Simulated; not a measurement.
# Cu: relaxing cell and atoms and elastic constants

The task, for Cu: 2 runs in a chain (relaxing cell and atoms and elastic constants).

Computed with an electronic-structure code (DFT PBE, scalar-relativistic, plane waves, PAW, unless a step's input says otherwise).

**The experiment to reproduce.**

From “Multiple origins of extra electron diffractions in fcc metals”, 2023, arxiv:2311.10326, for a bulk crystal of Cu at 300 K: lattice constant a 3.615 Å.

The runs below are set against these values where they give the same quantity.

**1. The system as given**

It takes space group Fm-3m (No. 225, cubic). The conventional cell has a = 3.630 Å, b = 3.630 Å, c = 3.630 Å, α = 90.00°, β = 90.00°, γ = 90.00°. Cu (site symmetry m-3m) has 12 Cu at 2.57 Å in its first shell of neighbours.

Structure file:

```cif
data_structure
_symmetry_space_group_name_H-M 'Fm-3m'
_symmetry_Int_Tables_number 225
_cell_length_a 3.6300
_cell_length_b 3.6300
_cell_length_c 3.6300
_cell_angle_alpha 90.000
_cell_angle_beta 90.000
_cell_angle_gamma 90.000
_cell_volume 47.83
loop_
_atom_site_label
_atom_site_type_symbol
_atom_site_symmetry_multiplicity
_atom_site_Wyckoff_symbol
_atom_site_fract_x
_atom_site_fract_y
_atom_site_fract_z
_atom_site_occupancy
Cu1 Cu 4 a 0.00000 0.00000 0.00000 1
```

**2. Relaxing cell and atoms: Cu, no spin**

Contents of input.yaml:

```yaml
crystal:
  lattice:
    - [0.0, 1.815, 1.815]
    - [1.815, 0.0, 1.815]
    - [1.815, 1.815, 0.0]
  atoms:
    - { symbol: Cu, position: [0.0, 0.0, 0.0] }
scf:
  occupations: { method: gaussian, width: 0.1 }
output:
  forces: true
  stress: true
  eigenvalues: true
  write_density: true
  write_potential: true
  elf: true
  volumetric_format: npy
hamiltonian:
  xc: pbe
relax:
  f_tol: 0.003
  max_steps: 60
  cell: { stress_tol: 0.02 }
kpoints:
  mp_grid: { grid: [66, 66, 66] }
```

Launch:

```bash
$ dft run input.yaml --threads 8 --pin off --max-ram 24576MiB --backend cpu --events-out ev --progress --plain --runs-dir out
```

Standard output:

```text
Warning: RAYON_NUM_THREADS=8 ignored (pool sized by the plan → 8); use --threads N
Engine: dft, x86_64-unknown-linux-gnu
Pseudopotentials: kind: paw
Pseudopotential: Cu, paw, valence charge 19, recommended cutoff 420 eV (normal), Cu.paw
Functional definition: PBE
  parameter kappa = 0.804
  parameter beta = 0.06672455060314922
  exchange = pbe_x(kappa = kappa, mu = beta*pi^2/3)
  correlation = pbe_c(beta = beta)
Crystal: 1 atoms, lattice volume = 11.958 Å³
Basis set: ecut = 420 eV, 259 PW (Γ), exchange–correlation on 36×36×36 points (8 copies of the dense FFT grid, shifted against one another)
Bands: 14, of which v1, the nominal top of the filled ones, is band 10 counted from 1 (9 counted from 0)
Symmetry: 48 space group operations
Space group: Fm-3m (ITA 225), of the structure as read, at distance tolerance 2.3e-5 Å
k-points: 6851 of 287496
Non-local potential: Cu, projectors of the file, l = 0: 3, l = 1: 2, l = 2: 3, l = 3: 1
PAW form: soft (Blöchl's): semilocal exchange-correlation on the pseudo side does not see the compensation charge
PAW one-centre angular grid: Cu, 590 points (default); XC on 64 Gauss nodes
Initial density: superposition of atomic densities (neutral atoms: chi_scale 0, normalization atom), corrected by the library's trained network
Initial wavefunctions: pseudopotential atomic-orbital guess
Functional: x = pbe(κ = 0.804, μ = 0.2195149727645171), c = pbe(β = 0.06672455060314922)
SCF iter   1: F=—  HF=-6625.174882 eV  |F-HF|=—  |Δ(HF+E_count)|=         —  Δρ=7.35e-4  dr2=1.74e-5  ethr=1.77e-3  ⟨swp⟩=5.3  Hψ=477791  notcnv=0
preconditioner: auto → none  [metal: Δε(μ)=0.002 eV  Ē_g=16.893 eV  σ=0.100 eV  W_gap=0.01  n_scr=0 (ndim 8)  ℏωp=35.6 eV  f_vac=0.000  D(μ)=0.30/eV (n_scr^D=0)]
SCF iter   2: F=—  HF=-6625.175005 eV  |F-HF|=—  |Δ(HF+E_count)|=   1.23e-4  Δρ=3.74e-4  dr2=4.30e-6  ethr=9.18e-8  ⟨swp⟩=3.1  Hψ=242533  notcnv=0
SCF iter   3: F=—  HF=-6625.175019 eV  |F-HF|=—  |Δ(HF+E_count)|=   1.37e-5  Δρ=9.76e-5  dr2=3.94e-7  ethr=2.26e-8  ⟨swp⟩=2.0  Hψ=130985  notcnv=0
iter 4 did not close the SCF: its close was put off for the readings that it lacked (scf_convergence_deferred on its scf_iter line)
SCF iter   4: F=-6625.175019 eV  HF=-6625.175019 eV  |F-HF|=7.19e-8  |Δ(HF+E_count)|=   2.10e-7  Δρ=2.73e-5  dr2=2.04e-8  ethr=2.07e-9  ⟨swp⟩=2.0  Hψ=131068  notcnv=0
iter 5 did not close the SCF: its close was put off for the readings that it lacked (scf_convergence_deferred on its scf_iter line)
SCF iter   5: F=-6625.175019 eV  HF=-6625.175019 eV  |F-HF|=4.56e-10  |Δ(HF+E_count)|=   7.49e-8  Δρ=2.07e-6  dr2=1.12e-10  ethr=1.07e-10  ⟨swp⟩=2.0  Hψ=123760  notcnv=0
SCF iter   6: F=-6625.175019 eV  HF=-6625.175019 eV  |F-HF|=6.37e-12  |Δ(HF+E_count)|=  2.32e-10  Δρ=1.19e-7  dr2=1.06e-12  ethr=1.00e-12  ⟨swp⟩=4.9  Hψ=485316  notcnv=0
SCF 1 converged in 6 iterations: F = -6625.175019 eV  dr2 = 1.06e-12
relax step   1: F+E_penalty+E_count = -6625.17501904 eV  Δ(F+E_penalty+E_count) = +0.000e0 eV  max|allowed force component| = 0.000e0 eV/Å  Δτ_max = 0.0000 Å  P = -0.053 GPa  Ω = 11.958 Å³  (6 SCF iters, dr2 threshold 1.00e-7 eV, accepted)
Crystal: 1 atoms, lattice volume = 11.956 Å³
Initial density: handed on by an earlier stage of this run
Initial wavefunctions: those handed on with the density
iter 1 solved again at ethr=2.11e-9 eV; its pass at ethr=3.10e-3 eV (dr2=4.01e-7 eV) is discarded
SCF iter   1: F=—  HF=-6625.175022 eV  |F-HF|=—  |Δ(HF+E_count)|=         —  Δρ=7.27e-5  dr2=4.04e-7  ethr=2.11e-9  ⟨swp⟩=1.7  Hψ=561959  notcnv=0
preconditioner: auto → none  [metal: Δε(μ)=0.001 eV  Ē_g=16.894 eV  σ=0.100 eV  W_gap=0.00  n_scr=0 (ndim 8)  ℏωp=35.6 eV  f_vac=0.000  D(μ)=0.30/eV (n_scr^D=0)]
SCF iter   2: F=—  HF=-6625.175021 eV  |F-HF|=—  |Δ(HF+E_count)|=   9.35e-7  Δρ=5.64e-6  dr2=2.43e-9  ethr=2.11e-9  ⟨swp⟩=2.2  Hψ=131677  notcnv=0
iter 3 did not close the SCF: its close was put off for the readings that it lacked (scf_convergence_deferred on its scf_iter line)
SCF iter   3: F=-6625.175021 eV  HF=-6625.175021 eV  |F-HF|=9.82e-10  |Δ(HF+E_count)|=   3.12e-9  Δρ=3.96e-6  dr2=1.59e-9  ethr=1.28e-11  ⟨swp⟩=2.4  Hψ=158069  notcnv=0
iter 4 did not close the SCF: its close was put off for the readings that it lacked (scf_convergence_deferred on its scf_iter line)
SCF iter   4: F=-6625.175021 eV  HF=-6625.175021 eV  |F-HF|=1.18e-11  |Δ(HF+E_count)|=  4.10e-10  Δρ=4.47e-7  dr2=5.97e-12  ethr=8.35e-12  ⟨swp⟩=2.1  Hψ=133929  notcnv=0
iter 5 did not close the SCF: its close was put off for the readings that it lacked (scf_convergence_deferred on its scf_iter line)
SCF iter   5: F=-6625.175021 eV  HF=-6625.175021 eV  |F-HF|=1.82e-12  |Δ(HF+E_count)|=  1.73e-11  Δρ=2.25e-8  dr2=4.84e-14  ethr=1.00e-12  ⟨swp⟩=1.0  Hψ=95915  notcnv=0
SCF iter   6: F=-6625.175021 eV  HF=-6625.175021 eV  |F-HF|=2.73e-12  |Δ(HF+E_count)|=  9.09e-13  Δρ=1.62e-9  dr2=5.67e-17  ethr=1.00e-12  ⟨swp⟩=3.0  Hψ=334159  notcnv=0
SCF 2 converged in 6 iterations: F = -6625.175021 eV  dr2 = 5.67e-17
relax step   2: F+E_penalty+E_count = -6625.17502137 eV  Δ(F+E_penalty+E_count) = -2.326e-6 eV  max|allowed force component| = 0.000e0 eV/Å  Δτ_max = 0.0000 Å  P = -0.026 GPa  Ω = 11.956 Å³  energy of the carried Pulay correction = +1.752e-6 eV  (6 SCF iters, accepted)
Crystal: 1 atoms, lattice volume = 11.953 Å³
iter 1 solved again at ethr=2.02e-9 eV; its pass at ethr=3.10e-3 eV (dr2=3.84e-7 eV) is discarded
SCF iter   1: F=—  HF=-6625.175024 eV  |F-HF|=—  |Δ(HF+E_count)|=         —  Δρ=7.12e-5  dr2=3.88e-7  ethr=2.02e-9  ⟨swp⟩=1.7  Hψ=562422  notcnv=0
preconditioner: auto → none  [metal: Δε(μ)=0.003 eV  Ē_g=16.896 eV  σ=0.100 eV  W_gap=0.02  n_scr=0 (ndim 8)  ℏωp=35.6 eV  f_vac=0.000  D(μ)=0.30/eV (n_scr^D=0)]
SCF iter   2: F=—  HF=-6625.175023 eV  |F-HF|=—  |Δ(HF+E_count)|=   9.33e-7  Δρ=5.53e-6  dr2=2.37e-9  ethr=2.02e-9  ⟨swp⟩=2.2  Hψ=131585  notcnv=0
iter 3 did not close the SCF: its close was put off for the readings that it lacked (scf_convergence_deferred on its scf_iter line)
SCF iter   3: F=-6625.175023 eV  HF=-6625.175023 eV  |F-HF|=9.56e-10  |Δ(HF+E_count)|=   3.05e-9  Δρ=3.90e-6  dr2=1.54e-9  ethr=1.25e-11  ⟨swp⟩=2.4  Hψ=157750  notcnv=0
iter 4 did not close the SCF: its close was put off for the readings that it lacked (scf_convergence_deferred on its scf_iter line)
SCF iter   4: F=-6625.175023 eV  HF=-6625.175023 eV  |F-HF|=1.18e-11  |Δ(HF+E_count)|=  3.99e-10  Δρ=4.34e-7  dr2=5.59e-12  ethr=8.10e-12  ⟨swp⟩=2.1  Hψ=133810  notcnv=0
iter 5 did not close the SCF: its close was put off for the readings that it lacked (scf_convergence_deferred on its scf_iter line)
SCF iter   5: F=-6625.175023 eV  HF=-6625.175023 eV  |F-HF|=9.09e-13  |Δ(HF+E_count)|=  1.73e-11  Δρ=2.21e-8  dr2=4.67e-14  ethr=1.00e-12  ⟨swp⟩=1.0  Hψ=95915  notcnv=0
SCF iter   6: F=-6625.175023 eV  HF=-6625.175023 eV  |F-HF|=0.00e0  |Δ(HF+E_count)|=  1.82e-12  Δρ=1.58e-9  dr2=5.41e-17  ethr=1.00e-12  ⟨swp⟩=3.0  Hψ=333908  notcnv=0
SCF 3 converged in 6 iterations: F = -6625.175023 eV  dr2 = 5.41e-17
relax step   3: F+E_penalty+E_count = -6625.17502328 eV  Δ(F+E_penalty+E_count) = -1.906e-6 eV  max|allowed force component| = 0.000e0 eV/Å  Δτ_max = 0.0000 Å  P = +0.000 GPa  Ω = 11.953 Å³  energy of the carried Pulay correction = +3.472e-6 eV  (6 SCF iters, accepted)
Initial wavefunctions: pseudopotential atomic-orbital guess (no wavefunctions were taken with the density)
iter 1 solved again at ethr=1.74e-10 eV; its pass at ethr=3.10e-3 eV (dr2=3.30e-8 eV) is discarded
SCF iter   1: F=—  HF=-6625.175020 eV  |F-HF|=—  |Δ(HF+E_count)|=         —  Δρ=1.16e-6  dr2=1.94e-11  ethr=1.74e-10  ⟨swp⟩=4.1  Hψ=831980  notcnv=0
preconditioner: auto → none  [metal: Δε(μ)=0.000 eV  Ē_g=16.896 eV  σ=0.100 eV  W_gap=0.00  n_scr=0 (ndim 8)  ℏωp=35.6 eV  f_vac=0.000  D(μ)=0.30/eV (n_scr^D=0)]
SCF iter   2: F=—  HF=-6625.175020 eV  |F-HF|=—  |Δ(HF+E_count)|=   8.53e-7  Δρ=9.27e-7  dr2=5.51e-11  ethr=1.00e-12  ⟨swp⟩=2.0  Hψ=141057  notcnv=0
SCF iter   3: F=—  HF=-6625.175020 eV  |F-HF|=—  |Δ(HF+E_count)|=  9.09e-13  Δρ=2.07e-7  dr2=6.52e-13  ethr=1.00e-12  ⟨swp⟩=1.0  Hψ=95914  notcnv=0
iter 4 did not close the SCF: its close was put off for the readings that it lacked (scf_convergence_deferred on its scf_iter line)
SCF iter   4: F=-6625.175020 eV  HF=-6625.175020 eV  |F-HF|=2.73e-12  |Δ(HF+E_count)|=  3.64e-12  Δρ=7.22e-8  dr2=1.78e-13  ethr=1.00e-12  ⟨swp⟩=1.0  Hψ=95914  notcnv=0
iter 5 did not close the SCF: its close was put off for the readings that it lacked (scf_convergence_deferred on its scf_iter line)
SCF iter   5: F=-6625.175020 eV  HF=-6625.175020 eV  |F-HF|=0.00e0  |Δ(HF+E_count)|=  1.82e-12  Δρ=1.07e-8  dr2=4.97e-15  ethr=1.00e-12  ⟨swp⟩=1.0  Hψ=95914  notcnv=0
iter 6 did not close the SCF: its close was put off for the readings that it lacked (scf_convergence_deferred on its scf_iter line)
SCF iter   6: F=-6625.175020 eV  HF=-6625.175020 eV  |F-HF|=9.09e-13  |Δ(HF+E_count)|=  1.82e-12  Δρ=1.43e-9  dr2=1.32e-16  ethr=1.00e-12  ⟨swp⟩=1.0  Hψ=95914  notcnv=0
iter 7 did not close the SCF: its close was put off for the readings that it lacked (scf_convergence_deferred on its scf_iter line)
SCF iter   7: F=-6625.175020 eV  HF=-6625.175020 eV  |F-HF|=9.09e-13  |Δ(HF+E_count)|=  1.82e-12  Δρ=4.20e-10  dr2=1.13e-17  ethr=1.00e-12  ⟨swp⟩=1.0  Hψ=95914  notcnv=0
SCF iter   8: F=-6625.175020 eV  HF=-6625.175020 eV  |F-HF|=9.09e-13  |Δ(HF+E_count)|=    0.00e0  Δρ=7.11e-11  dr2=3.57e-19  ethr=1.00e-12  ⟨swp⟩=1.1  Hψ=222045  notcnv=0
SCF 4 converged in 8 iterations: F = -6625.175020 eV  dr2 = 3.57e-19
relax step   4: F+E_penalty+E_count = -6625.17501952 eV  Δ(F+E_penalty+E_count) = +3.757e-6 eV  max|allowed force component| = 0.000e0 eV/Å  Δτ_max = 0.0000 Å  P = +0.001 GPa  Ω = 11.953 Å³  stress off target by 5.48e-4 GPa  SCF on the basis re-selected at this cell (its energy is not comparable with the rows above)  (8 SCF iters)
basis re-selected at this cell: Δ(F+E_penalty+E_count) = +3.757e-6 eV, ΔP = +0.001 GPa vs the last step (what re-selecting the basis moved, of the pressure what is left beyond the Pulay correction that the steps carried, after the strain that the cell walked since its last selection, with what the two solves' SCF thresholds leave and, on support functions, any second-order correction that the steps lacked; it is no measure of the basis error at this ecutwfc). This SCF's stress stands 5.48e-4 GPa from its target on what of the cell is left free (relax.cell.stress_tol is 2.00e-2 GPa) and its largest allowed force component is 0.00e0 eV/Å (relax.f_tol is 3.00e-3 eV/Å): within both
SCF converged after 8 iterations
Free energy (F): -6625.175020 eV
Harris-Foulkes:  -6625.175020 eV  (|F-HF|=9.09e-13)
Internal energy: -6625.173518 eV  (E = F + TS)
E sigma→0 (E₀):  -6625.174269 eV
Entropy (-TS):   -0.001501 eV (-1.501 meV/atom)
Fermi energy:    16.529442 eV
--- Per-component energies (eV) ---
  E_band       = -363.629221
  E_kinetic    = 299.796655
  E_local      = -4072.481518  (includes V_loc(G=0)·N_el)
  E_nonlocal   = 389.886572
  E_hartree    = 1793.311158
  E_xc         = -89.485735
  E_vxc        = -115.474492  (∫ρ·V_xc dr)
  E_paw        = -1662.951080  (= ΣΔE_a)
  E_vpaw       = -451.978997  (= ΣTr[D̂ρ^β])
  E_aug_tail   = 0.000244  (compensation charges beyond the density's cutoff)
  E_ewald      = -3283.249814
  E_smearing   = -0.001501  (= −TS)
  E_closure    = 0.000000  (closes the sum)
  Σ components = -6625.175020   (vs F -6625.175020, Δ=0.00e0)
--- Forces (eV/Å), atoms counted from 1 ---
  atom   1  Cu    -0.00000000     0.00000000     0.00000000
  max |Σ_I F_I| component: 5.96e-32 eV/Å
--- Stress (GPa, compression-positive) ---
        0.000548       0.000000       0.000000
        0.000000       0.000548      -0.000000
        0.000000      -0.000000       0.000548
  P = ⅓ Tr σ = 0.0005 GPa (0.005 kbar)
--- Band table (eV; the first three rows and the last of 6851) ---
  k-point 0: bands = ["-96.0372", "-53.3519", "-53.3519", "-53.3519", "7.1915", "13.5439", "13.5439", "13.5439", "14.3616", "14.3616", "39.0191", "41.4271", "41.4271", "41.4271"]
  k-point 1: bands = ["-96.0372", "-53.3522", "-53.3520", "-53.3520", "7.1998", "13.5421", "13.5456", "13.5456", "14.3610", "14.3610", "38.9842", "41.2323", "41.3948", "41.3948"]
  k-point 2: bands = ["-96.0371", "-53.3529", "-53.3521", "-53.3521", "7.2248", "13.5367", "13.5504", "13.5504", "14.3590", "14.3590", "38.8625", "40.8027", "41.3042", "41.3042"]
  k-point 6850: bands = ["-96.0199", "-53.4217", "-53.4189", "-53.3918", "12.4334", "12.9821", "13.0911", "14.3213", "15.0700", "22.4334", "22.8557", "24.7300", "25.1753", "44.0517"]
--- Relaxed structure (3 steps of the walk, 3 accepted, 1 SCFs on fresh bases) ---
  F+E_penalty+E_count = -6625.17501952 eV   max|allowed force component| = 0.000e0 eV/Å   (the final SCF, on the basis selected at the relaxed cell)
  cell:  # Å, volume = 11.9535 Å³
    - [3.5662006287361885e-34, 1.814769022430452, 1.814769022430452]
    - [1.814769022430452, 4.593236554116707e-34, 1.814769022430452]
    - [1.814769022430452, 1.814769022430452, 1.023055165979818e-34]
  atoms:
    - { symbol: Cu, position: [0.0, 0.0, 0.0] }
```

Wall time 97 s (8 threads of Intel Xeon at 2.50GHz (Skylake/Cascade Lake), shared host); peak memory 1.7 GiB.

Step by step:

```csv
step,energy from step 1 (eV/cell),largest force component (eV/Å),pressure (GPa),volume (Å³)
1,0.0000,0.0000,-0.05,11.96
2,0.0000,0.0000,-0.03,11.96
3,0.0000,0.0000,0.00,11.95
4,0.0000,0.0000,0.00,11.95
```

Step 1 is the start. Step 4 repeats the geometry before it on a plane-wave basis chosen anew for that cell, so its energy need not be comparable with the rows above.

Lengths and angles in the start's conventional setting:

|  | before | after | change |
| --- | --- | --- | --- |
| a (Å) | 3.630 | 3.630 | 0.0 % |
| b (Å) | 3.630 | 3.630 | 0.0 % |
| c (Å) | 3.630 | 3.630 | 0.0 % |
| volume (Å³/atom) | 11.96 | 11.95 | 0.0 % |
| shortest distance (Å) | 2.567 | 2.566 | 0.0 % |
| space group (0.01 Å) | Fm-3m | Fm-3m | same |

The run keeps the 48 symmetry operations of the start, so it could not have lowered the symmetry.

The maps below are laid out on this run's own conventional cell (a, b, c = 3.630, 3.630, 3.630 Å).

Density in a lattice plane of the grid's cell (edges 3.63 and 3.63 Å, at 0.000 of the third edge), which holds Cu.

Values in e/Å³, 12 rows by 12 columns:
```
31.26 15.11  2.38  0.51  0.21  0.17  0.16  0.17  0.21  0.51  2.37 15.20
 3.85  2.38  0.74  0.32  0.22  0.21  0.22  0.21  0.22  0.32  0.72  2.37
 0.67  0.51  0.32  0.28  0.32  0.51  0.67  0.51  0.32  0.27  0.32  0.51
 0.22  0.21  0.22  0.32  0.74  2.38  3.85  2.37  0.72  0.32  0.22  0.21
 0.16  0.17  0.21  0.51  2.38 15.11 31.26 15.20  2.37  0.51  0.21  0.17
 0.14  0.16  0.22  0.67  3.85 31.26 70.06 31.26  3.85  0.67  0.22  0.16
 0.16  0.17  0.21  0.51  2.37 15.20 31.26 15.11  2.38  0.51  0.21  0.17
 0.22  0.21  0.22  0.32  0.72  2.37  3.85  2.38  0.74  0.32  0.22  0.21
 0.67  0.51  0.32  0.27  0.32  0.51  0.67  0.51  0.32  0.28  0.32  0.51
 3.85  2.37  0.72  0.32  0.22  0.21  0.22  0.21  0.22  0.32  0.74  2.38
31.26 15.20  2.37  0.51  0.21  0.17  0.16  0.17  0.21  0.51  2.38 15.11
70.06 31.26  3.85  0.67  0.22  0.16  0.14  0.16  0.22  0.67  3.85 31.26
```
Columns run along the first of these edges and rows up along the second, over one cell in 12 and 12 even steps from the bottom left corner. Atoms in the plane (fractional): Cu at (0.00, 0.00), Cu at (0.50, 0.50).

ELF in the same plane.

Ten even steps from ' ' (0.17) to '@' (0.93):
```
@@##++::                                  ::++##
++==--..                                  ..--==
::....                                      ....
                                                
                                                
                                                
                    ....::....                  
                  ..--==++==--..                
                  ::++##@@##++::                
                ..--**@@@@@@**--..              
                  ::++##@@##++::                
                  ..--==++==--..                
                    ....::....                  
                                                
                                                
                                                
::....                                      ....
++==--..                                  ..--==
@@##++::                                  ::++##
@@@@**--..                              ..--**@@
```
Columns run along the first of these edges and rows up along the second, over one cell in 24 and 20 even steps from the bottom left corner. Atoms in the plane (fractional): Cu at (0.00, 0.00), Cu at (0.50, 0.50).

Both are smooth fields of the valence electrons: close to the nuclei they are not physical.

**3. Elastic constants**

It takes the final geometry of step 2.

Contents of input.yaml:

```yaml
crystal:
  lattice:
    - [0.0, 1.8147690224, 1.8147690224]
    - [1.8147690224, 0.0, 1.8147690224]
    - [1.8147690224, 1.8147690224, 0.0]
  atoms:
    - { symbol: Cu, position: [0.0, 0.0, 0.0] }
scf:
  occupations: { method: gaussian, width: 0.1 }
output:
  eigenvalues: true
hamiltonian:
  xc: pbe
elastic:
  mode: relaxed_ion
  amplitude: 0.005
  stencil: two_point
kpoints:
  mp_grid: { grid: [66, 66, 66] }
```

Launch:

```bash
$ dft run input.yaml --threads 8 --pin off --max-ram 24576MiB --backend cpu --events-out ev --progress --plain --runs-dir out
```

Standard output, shortened:

```text
Warning: RAYON_NUM_THREADS=8 ignored (pool sized by the plan → 8); use --threads N
[...]
[... 3 set-up lines as earlier in the session ...]
[...]
Crystal: 1 atoms, lattice volume = 11.953 Å³
Basis set: ecut = 420 eV, 259 PW (Γ), exchange–correlation on 36×36×36 points (8 copies of the dense FFT grid, shifted against one another)
Bands: 14, of which v1, the nominal top of the filled ones, is band 10 counted from 1 (9 counted from 0)
[... 2 set-up lines as earlier in the session ...]
k-points: 6851 of 287496
[...]
SCF iter   1: F=—  HF=-6625.174882 eV  |F-HF|=—  |Δ(HF+E_count)|=         —  Δρ=7.37e-4  dr2=1.77e-5  ethr=1.77e-3  ⟨swp⟩=5.3  Hψ=477763  notcnv=0
[...]
  moduli (Voigt/Reuss/Hill, GPa): K = 141.11/141.11/141.11   G = 58.89/45.20/52.05   E = 139.05   ν = 0.336
  mechanically stable: yes (min eigenvalue of sym C = 54.74 GPa)
  strain η (Voigt 11):  stress-route row diagonal C_11 = 177.61 GPa, energy-path curvature d²(F+E_count+ΔE)/dδ²/Ω₀ = 177.30 GPa
         δ    σ_11 (GPa)             F (eV)   n_scf  n_hpsi   n_pw
    -5.000e-3      -0.8993       -6625.1748530       7  4756395    259   relax 0 steps, max|allowed force component| 0.00e0 eV/Å
     5.000e-3       0.8767       -6625.1748563       6  4212327    259   relax 0 steps, max|allowed force component| 0.00e0 eV/Å
  strain η (Voigt 23):  stress-route row diagonal C_44 = 79.91 GPa, energy-path curvature d²(F+E_count+ΔE)/dδ²/Ω₀ = 79.70 GPa
         δ    σ_23 (GPa)             F (eV)   n_scf  n_hpsi   n_pw
    -5.000e-3      -0.3995       -6625.1749456       6  8818430    259   relax 0 steps, max|allowed force component| 0.00e0 eV/Å
     5.000e-3       0.3995       -6625.1749456       5  7172962    259   relax 0 steps, max|allowed force component| 0.00e0 eV/Å
```

Wall time 18 min (8 threads of Intel Xeon at 2.50GHz (Skylake/Cascade Lake), shared host); peak memory 6.8 GiB.

Derived from the tensor and the density, 8.828 g/cm³, with v_l = √((B+4G/3)/ρ), v_t = √(G/ρ), v_m = [(2/v_t³+1/v_l³)/3]^(−1/3) and Θ = (ħ/k_B)·v_m·(6π²n/V)^(1/3):

| quantity | value |
| --- | --- |
| bulk modulus B | 141.1 GPa |
| shear modulus G | 52.0 GPa |
| B/G | 2.71 |
| universal anisotropy index | 1.51 |
| sound speeds v_l, v_t | 4883, 2428 m/s |
| Debye temperature Θ | 355 K |

Young's modulus by Cartesian direction:

| direction | E (GPa) |
| --- | --- |
| (1, 0, 0) | 77 |
| (0, 1, 0) | 77 |
| (0, 0, 1) | 77 |
| (1, 1, 0) | 144 |
| (1, 0, 1) | 144 |
| (0, 1, 1) | 144 |
| (1, 1, 1) | 202 |

**4. Summary of results**

| step | volume (Å³/atom) | pressure (GPa) | energy (eV) | gap on the mesh (eV) | time |
| --- | --- | --- | --- | --- | --- |
| 2 | 11.95 | 0.0 | -6625.174 | 0.00 | 97 s |

```
                           quantity                                                                      value
relaxed cell, step 2 (conventional)  a = 3.630 Å, b = 3.630 Å, c = 3.630 Å, α = 90.00°, β = 90.00°, γ = 90.00°
        C11, C12, C44 (relaxed-ion)                                                           178, 123, 80 GPa
       B, G, E (Hill) (relaxed-ion)                                                           141, 52, 139 GPa
        Poisson ratio (relaxed-ion)                                                                       0.34
                  Debye temperature                                                                      355 K
```

What this shows: The tensor is positive definite (least eigenvalue 55 GPa), so the crystal resists every homogeneous strain. B/G = 2.71 lies over 1.75, which by Pugh's rule of thumb suggests ductile behaviour; Young's modulus ranges from about 77 to 202 GPa with direction. Measured lattice constant a of Cu: 3.615 Å (300 K; quoted in “Multiple origins of extra electron diffractions in fcc metals”, 2023, arxiv:2311.10326). This calculation gives 3.630 Å (+0.4 %). That is the cell relaxed with PBE, without thermal expansion or zero-point motion.
